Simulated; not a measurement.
Program: an electronic-structure code.

Input file:

```yaml
crystal:
  lattice:
    - [5.8072, 0.0, 0.0]
    - [0.0, 5.656, 0.0]
    - [0.0, 0.0, 17.190986]
  atoms:
    - { symbol: W, position: [0.0, 0.0, 0.05817] }
    - { symbol: C, position: [0.0, 0.25, 0.1556859] }
    - { symbol: W, position: [0.25, 0.0, 0.2044439] }
    - { symbol: C, position: [0.25, 0.25, 0.3019597] }
    - { symbol: W, position: [0.0, 0.5, 0.05817] }
    - { symbol: C, position: [0.0, 0.75, 0.1556859] }
    - { symbol: W, position: [0.25, 0.5, 0.2044439] }
    - { symbol: C, position: [0.25, 0.75, 0.3019597] }
    - { symbol: W, position: [0.5, 0.0, 0.05817] }
    - { symbol: C, position: [0.5, 0.25, 0.1556859] }
    - { symbol: W, position: [0.75, 0.0, 0.2044439] }
    - { symbol: C, position: [0.75, 0.25, 0.3019597] }
    - { symbol: W, position: [0.5, 0.5, 0.05817] }
    - { symbol: C, position: [0.5, 0.75, 0.1556859] }
    - { symbol: W, position: [0.75, 0.5, 0.2044439] }
    - { symbol: C, position: [0.75, 0.75, 0.3019597] }
    - { symbol: Al, position: [0.9260769, 0.0866309, 0.386888] }
basis:
  ecutwfc: 420.0
kpoints:
  mp_grid: { grid: [4, 5, 1] }
hamiltonian:
  xc: pbe
  pseudopotentials: { kind: paw, paw: { folder: soft_1 } }
scf:
  occupations: { method: fermi_dirac, width: 0.1 }
  lower_state_search: "off"
  max_iter: 65
neb:
  images: 3
  f_tol: 0.05
  max_iterations: 8
  order_check: false
  constraints: [{ sites: [0, 4, 8, 12] }]
  final_atoms:
    - { symbol: W, position_ang: [0.0, 0.0, 0.05817002] }
    - { symbol: C, position_ang: [0.0, 0.25, 0.1556859066] }
    - { symbol: W, position_ang: [0.25, 0.0, 0.20444385] }
    - { symbol: C, position_ang: [0.25, 0.25, 0.3019597366] }
    - { symbol: W, position_ang: [0.0, 0.5, 0.05817002] }
    - { symbol: C, position_ang: [0.0, 0.75, 0.1556859066] }
    - { symbol: W, position_ang: [0.25, 0.5, 0.20444385] }
    - { symbol: C, position_ang: [0.25, 0.75, 0.3019597366] }
    - { symbol: W, position_ang: [0.5, 0.0, 0.05817002] }
    - { symbol: C, position_ang: [0.5, 0.25, 0.1556859066] }
    - { symbol: W, position_ang: [0.75, 0.0, 0.20444385] }
    - { symbol: C, position_ang: [0.75, 0.25, 0.3019597366] }
    - { symbol: W, position_ang: [0.5, 0.5, 0.05817002] }
    - { symbol: C, position_ang: [0.5, 0.75, 0.1556859066] }
    - { symbol: W, position_ang: [0.75, 0.5, 0.20444385] }
    - { symbol: C, position_ang: [0.75, 0.75, 0.3019597366] }
    - { symbol: Al, position_ang: [0.9260769412, 0.5866309231, 0.3868879658] }
```

Command:

```bash
$ dft run input.yaml --threads 4 --pin off --max-ram 10240MiB --backend cpu --events-out ev --progress --plain --runs-dir out
```

Task: What happens when this is run?

Result: The input was rejected before any iteration.

```
Error: 17 input errors — fix all and re-run
  1. invalid value for `neb.final_atoms`: atom 0 takes position alone, and under basis.gaussian position_ang alone
  2. invalid value for `neb.final_atoms`: atom 1 takes position alone, and under basis.gaussian position_ang alone
  3. invalid value for `neb.final_atoms`: atom 2 takes position alone, and under basis.gaussian position_ang alone
  4. invalid value for `neb.final_atoms`: atom 3 takes position alone, and under basis.gaussian position_ang alone
  5. invalid value for `neb.final_atoms`: atom 4 takes position alone, and under basis.gaussian position_ang alone
  6. invalid value for `neb.final_atoms`: atom 5 takes position alone, and under basis.gaussian position_ang alone
  7. invalid value for `neb.final_atoms`: atom 6 takes position alone, and under basis.gaussian position_ang alone
[...]
 15. invalid value for `neb.final_atoms`: atom 14 takes position alone, and under basis.gaussian position_ang alone
 16. invalid value for `neb.final_atoms`: atom 15 takes position alone, and under basis.gaussian position_ang alone
 17. invalid value for `neb.final_atoms`: atom 16 takes position alone, and under basis.gaussian position_ang alone
```

Run time: the PBE path search behind this (17 atoms in its input) lasted 0.03 s of wall time on 4 threads of Arm Neoverse V1. The host was shared with other jobs. The program was a development build.
